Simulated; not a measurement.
# Mg: a listed cell, distorted in several ways, part 2 of 2

A set of self-consistent runs on Mg under random distortions, further strains and shifts, distortions that keep the symmetry, to map its energy surface near the listed cell.

DFT PBE, scalar-relativistic, plane waves, PAW. The steps go on from the part before.

**7. A run with other settings**

The input, input.yaml:

```yaml
crystal:
  lattice:
    - [0.037950369, 2.1654377293, 2.1594231232]
    - [2.221611457, 0.0124331782, 2.1849403139]
    - [2.214721591, 2.1840650541, 0.0193230442]
  atoms:
    - { symbol: Mg, position: [0.0, 0.0, 0.0] }
basis:
  ecutwfc: 420
kpoints:
  mp_grid: { grid: [14, 14, 14] }
hamiltonian:
  xc: pbe
scf:
  occupations: { method: gaussian, width: 0.1 }
  max_iter: 60
output:
  forces: true
  eigenvalues: true
  stress: true
total_charge: 6
```

Started as:

```sh
$ dft run input.yaml --threads 1 --pin off --max-ram 1331MiB --backend cpu --events-out ev --progress --plain --runs-dir out
```

What it wrote, shortened:

```text
Warning: RAYON_NUM_THREADS=1 ignored (pool sized by the plan → 1); use --threads N
[...]
Pseudopotentials: kind: paw
Pseudopotential: Mg, paw, valence charge 10, recommended cutoff 420 eV (normal), Mg.paw
Functional definition: PBE
[...]
Crystal: 1 atoms, lattice volume = 20.623 Å³
Basis set: ecut = 420 eV, 409 PW (Γ), exchange–correlation on 48×48×48 points (8 copies of the dense FFT grid, shifted against one another)
Bands: 6, of which v1, the nominal top of the filled ones, is band 2 counted from 1 (1 counted from 0)
Symmetry: 2 space group operations
Space group: P-1 (ITA 2), of the structure as read, at distance tolerance 2.7e-5 Å
k-points: 1376 of 2744
[...]
SCF iter   1: F=—  HF=-1663.168417 eV  |F-HF|=—  |Δ(HF+E_count)|=         —  Δρ=2.89e-1  dr2=9.49e0  ethr=1.77e-3  ⟨swp⟩=7.3  Hψ=106204  notcnv=0
[...]
SCF iter  20: F=-1649.871370 eV  HF=-1649.871370 eV  |F-HF|=4.50e-9  |Δ(HF+E_count)|=  9.43e-10  Δρ=1.46e-5  dr2=6.30e-9  ethr=2.50e-9  ⟨swp⟩=5.7  Hψ=61267  notcnv=0
smearing: bands 1 to 3 share 2.000 electrons (bands counted from 0; each is filled to between 0.2951 and 0.3667 of a full level; at each k-point the levels lie within 9.0e-3 eV, against a smearing width of 0.1000 eV). The entropy term TS of this state is 0.1542 eV
[...]
SCF converged after 20 iterations
Free energy (F): -1649.871370 eV
[...]
E sigma→0 (E₀):  -1649.794279 eV
Entropy (-TS):   -0.154181 eV (-154.181 meV/atom)
Fermi energy:    -113.381962 eV
[...]
--- Forces (eV/Å), atoms counted from 1 ---
  atom   1  Mg     0.00000000     0.00000000     0.00000000
[...]
--- Stress (GPa, compression-positive) ---
     -200.514272      -5.984423      -8.802884
       -5.984422    -199.277695       0.973898
       -8.802882       0.973897    -198.891059
  P = ⅓ Tr σ = -199.5610 GPa (-1995.610 kbar)
--- Band table (eV; the first three rows and the last of 1376) ---
  k-point 0: bands = ["-143.4802", "-113.3544", "-113.3527", "-113.3499", "1.0625", "14.9051"]
[...]
```

Run time: 47 s. Hardware: 1 thread of an x86-64 CPU, shared host; peak memory 0.52 GiB.

**8. A look at that input**

The run converged and reported no error, with warnings (open shared shell at semilocal close). It gives a pressure of -200 GPa, far from the sound run.

The suspect setting: total_charge is 6. The typed charge changes the electron count, so this is no longer the system that was meant.

To undo it: delete total_charge (the default then holds).

```csv
run,ending,energy change,pressure (GPa),gap (eV),force (eV/Å),cycles,time
step 6,converged,-,5.2,0.00,0.00,6,37 s
altered,converged,not comparable,-199.6,0.00,0.00,20,47 s
```

After a change of charge the difference of the totals has no physical meaning; the pressure goes from 5.2 to -199.6 GPa. A charged periodic cell is neutralised by a uniform background, so its energy and pressure also depend on the cell's size.

**9. A distortion that keeps the symmetry**

What differs from the listed cell: strain xx, yy, zz, yz, xz, xy = +1.3, +1.3, +1.3, +0.0, +0.0, +0.0 %.

The input, input.yaml:

```yaml
crystal:
  lattice:
    - [0.0, 2.2739699494, 2.2739699494]
    - [2.2739699494, 0.0, 2.2739699494]
    - [2.2739699494, 2.2739699494, 0.0]
  atoms:
    - { symbol: Mg, position: [0.0, 0.0, 0.0] }
basis:
  ecutwfc: 420
kpoints:
  mp_grid: { grid: [16, 16, 16] }
hamiltonian:
  xc: pbe
scf:
  occupations: { method: gaussian, width: 0.1 }
output:
  forces: true
  stress: true
  eigenvalues: true
```

Started as:

```sh
$ dft run input.yaml --threads 1 --pin off --max-ram 1331MiB --backend cpu --events-out ev --progress --plain --runs-dir out
```

What it wrote, shortened:

```text
Warning: RAYON_NUM_THREADS=1 ignored (pool sized by the plan → 1); use --threads N
[...]
[... 3 set-up lines as earlier in the session ...]
[...]
Crystal: 1 atoms, lattice volume = 23.517 Å³
Basis set: ecut = 420 eV, 459 PW (Γ), exchange–correlation on 48×48×48 points (8 copies of the dense FFT grid, shifted against one another)
Bands: 9, of which v1, the nominal top of the filled ones, is band 5 counted from 1 (4 counted from 0)
Symmetry: 48 space group operations
Space group: Fm-3m (ITA 225), of the structure as read, at distance tolerance 2.9e-5 Å
k-points: 145 of 4096
[...]
SCF iter   1: F=—  HF=-1923.788515 eV  |F-HF|=—  |Δ(HF+E_count)|=         —  Δρ=4.69e-4  dr2=2.54e-5  ethr=1.77e-3  ⟨swp⟩=5.4  Hψ=9144  notcnv=0
[...]
SCF iter   6: F=-1923.788642 eV  HF=-1923.788642 eV  |F-HF|=8.48e-11  |Δ(HF+E_count)|=   1.99e-9  Δρ=7.41e-7  dr2=5.52e-11  ethr=2.10e-11  ⟨swp⟩=1.7  Hψ=3928  notcnv=0
[...]
SCF converged after 6 iterations
Free energy (F): -1923.788642 eV
[...]
E sigma→0 (E₀):  -1923.787260 eV
Entropy (-TS):   -0.002764 eV (-2.764 meV/atom)
Fermi energy:    5.435316 eV
[...]
--- Forces (eV/Å), atoms counted from 1 ---
  atom   1  Mg     0.00000000     0.00000000     0.00000000
[...]
--- Stress (GPa, compression-positive) ---
       -0.577563      -0.000000      -0.000000
       -0.000000      -0.577563      -0.000000
        0.000000       0.000000      -0.577563
  P = ⅓ Tr σ = -0.5776 GPa (-5.776 kbar)
--- Band table (eV; the first three rows and the last of 145) ---
  k-point 0: bands = ["-70.5748", "-37.3139", "-37.3139", "-37.3139", "-1.3742", "17.6370", "17.6370", "17.6370", "19.4660"]
[...]
```

Run time: 3.3 s. Hardware: 1 thread of an x86-64 CPU, shared host; peak memory 0.31 GiB.

**10. A distortion of lower symmetry**

The change: strain xx, yy, zz, yz, xz, xy = +3.6, +3.6, +3.6, -4.0, -4.0, -4.0 %.

The input, input.yaml:

```yaml
crystal:
  lattice:
    - [-0.17954048, 2.2358624826, 2.2358624826]
    - [2.2358624826, -0.17954048, 2.2358624826]
    - [2.2358624826, 2.2358624826, -0.17954048]
  atoms:
    - { symbol: Mg, position: [0.0, 0.0, 0.0] }
basis:
  ecutwfc: 420
kpoints:
  mp_grid: { grid: [15, 15, 15] }
hamiltonian:
  xc: pbe
scf:
  occupations: { method: gaussian, width: 0.1 }
output:
  forces: true
  stress: true
  eigenvalues: true
```

Started as:

```sh
$ dft run input.yaml --threads 1 --pin off --max-ram 1331MiB --backend cpu --events-out ev --progress --plain --runs-dir out
```

What it wrote, shortened:

```text
Warning: RAYON_NUM_THREADS=1 ignored (pool sized by the plan → 1); use --threads N
[...]
[... 3 set-up lines as earlier in the session ...]
[...]
Crystal: 1 atoms, lattice volume = 25.041 Å³
Basis set: ecut = 420 eV, 489 PW (Γ), exchange–correlation on 48×48×48 points (8 copies of the dense FFT grid, shifted against one another)
Bands: 9, of which v1, the nominal top of the filled ones, is band 5 counted from 1 (4 counted from 0)
[... 1 set-up line as earlier in the session ...]
Space group: R-3m (ITA 166), of the structure as read, at distance tolerance 2.9e-5 Å
k-points: 344 of 3375
[...]
SCF iter   1: F=—  HF=-1923.749925 eV  |F-HF|=—  |Δ(HF+E_count)|=         —  Δρ=5.13e-4  dr2=5.25e-5  ethr=1.77e-3  ⟨swp⟩=5.5  Hψ=21742  notcnv=0
[...]
SCF iter   6: F=-1923.750054 eV  HF=-1923.750054 eV  |F-HF|=3.41e-11  |Δ(HF+E_count)|=   3.43e-9  Δρ=4.76e-7  dr2=4.42e-11  ethr=4.92e-11  ⟨swp⟩=1.9  Hψ=9440  notcnv=0
[...]
SCF converged after 6 iterations
Free energy (F): -1923.750054 eV
[...]
E sigma→0 (E₀):  -1923.748669 eV
Entropy (-TS):   -0.002770 eV (-2.770 meV/atom)
Fermi energy:    4.950839 eV
[...]
--- Forces (eV/Å), atoms counted from 1 ---
  atom   1  Mg    -0.00000000    -0.00000000     0.00000000
[...]
--- Stress (GPa, compression-positive) ---
       -1.872578       1.327559       1.327559
        1.327559      -1.872578       1.327559
        1.327559       1.327559      -1.872578
  P = ⅓ Tr σ = -1.8726 GPa (-18.726 kbar)
--- Band table (eV; the first three rows and the last of 344) ---
  k-point 0: bands = ["-71.1541", "-37.8993", "-37.8993", "-37.8894", "-1.6061", "15.8156", "15.8156", "17.2728", "17.2728"]
[...]
```

Run time: 6.2 s. Hardware: 1 thread of an x86-64 CPU, shared host; peak memory 0.37 GiB.

**11. Changing settings: occupations.method methfessel_paxton, occupations.width 0.025**

Edit input.yaml of step 10 so:

```diff
@@ -14,6 +14,6 @@
 scf:
-  occupations: { method: gaussian, width: 0.1 }
+  occupations: { method: methfessel_paxton, width: 0.025 }
 output:
   forces: true
+  eigenvalues: true
   stress: true
-  eigenvalues: true
```

Started as:

```sh
$ dft run input.yaml --threads 1 --pin off --max-ram 1331MiB --backend cpu --events-out ev --progress --plain --runs-dir out
```

What it wrote, shortened:

```text
Warning: RAYON_NUM_THREADS=1 ignored (pool sized by the plan → 1); use --threads N
[...]
[... 3 set-up lines as earlier in the session ...]
[...]
Crystal: 1 atoms, lattice volume = 25.041 Å³
Basis set: ecut = 420 eV, 489 PW (Γ), exchange–correlation on 48×48×48 points (8 copies of the dense FFT grid, shifted against one another)
Bands: 9, of which v1, the nominal top of the filled ones, is band 5 counted from 1 (4 counted from 0)
[... 2 set-up lines as earlier in the session ...]
k-points: 344 of 3375
[...]
SCF iter   1: F=—  HF=-1923.748578 eV  |F-HF|=—  |Δ(HF+E_count)|=         —  Δρ=5.19e-4  dr2=5.40e-5  ethr=1.77e-3  ⟨swp⟩=6.2  Hψ=22840  notcnv=0
[...]
SCF iter   4: F=-1923.748708 eV  HF=-1923.748708 eV  |F-HF|=2.15e-8  |Δ(HF+E_count)|=   1.66e-6  S|Δr|=    0.00e0  Δρ=1.18e-5  dr2=1.11e-8  ethr=1.00e-9  ⟨swp⟩=3.6  Hψ=13265  notcnv=0
[...]
SCF converged after 4 iterations
Stability not checked: this state was not tested for a lower state beside it, because cold or Methfessel-Paxton smearing, or corrected tetrahedra, fill the levels in a way that the test cannot read (fill_not_monotonic; see scf.lower_state_search)
Free energy (F): -1923.748708 eV
[...]
E sigma→0 (E₀):  -1923.748707 eV
Entropy (-TS):   -0.000003 eV (-0.003 meV/atom)
Fermi energy:    4.957698 eV
[...]
--- Forces (eV/Å), atoms counted from 1 ---
  atom   1  Mg    -0.00000000     0.00000000     0.00000000
[...]
--- Stress (GPa, compression-positive) ---
       -1.868065       1.366934       1.366934
        1.366934      -1.868065       1.366934
        1.366934       1.366934      -1.868065
  P = ⅓ Tr σ = -1.8681 GPa (-18.681 kbar)
--- Band table (eV; the first three rows and the last of 344) ---
  k-point 0: bands = ["-71.1541", "-37.8993", "-37.8993", "-37.8896", "-1.6061", "15.8156", "15.8156", "17.2728", "17.2728"]
[...]
```

Run time: 6.8 s. Hardware: 1 thread of an x86-64 CPU, shared host; peak memory 0.37 GiB.

```csv
run,ending,energy change,pressure (GPa),gap (eV),force (eV/Å),cycles,time
step 10,converged,0,-1.9,0.00,0.00,6,6.2 s
variant,converged,0.0 meV/atom (σ→0),-1.9,0.00,0.00,4,6.8 s
```

Changing the smearing leaves the energy as it was (0.0 meV/atom). Cost: 4 SCF cycles against 6.

**12. All points side by side**

This closing draws on all 2 parts.

| step | case | energy (meV/atom) | pressure (GPa) | largest force (eV/Å) | gap on the mesh (eV) |
| --- | --- | --- | --- | --- | --- |
| 2 | a change within a subgroup | +0.0 | -2.5 | 0.00 | 0.00 |
| 4 | a change within a subgroup | +156.1* | 8.5 | 0.00 | 0.00 |
| 6 | random moves and strain, cell strained | +17.5 | 5.2 | 0.00 | 0.00 |
| 9 | a distortion that keeps the symmetry | -14.8* | -0.6 | 0.00 | 0.00 |
| 10 | a distortion of lower symmetry | +23.8* | -1.9 | 0.00 | 0.00 |

Energies are counted from step 2, with the smearing taken to zero; a star marks another k mesh, which can shift energies by itself, so starred rows don't rank against the others. A gap of 0.00 means none on the mesh at this level.

With one atom in the cell, moving it shifts the whole crystal, so no force arises from that. The distorted cells of the listed formula and level show no gap on the mesh.
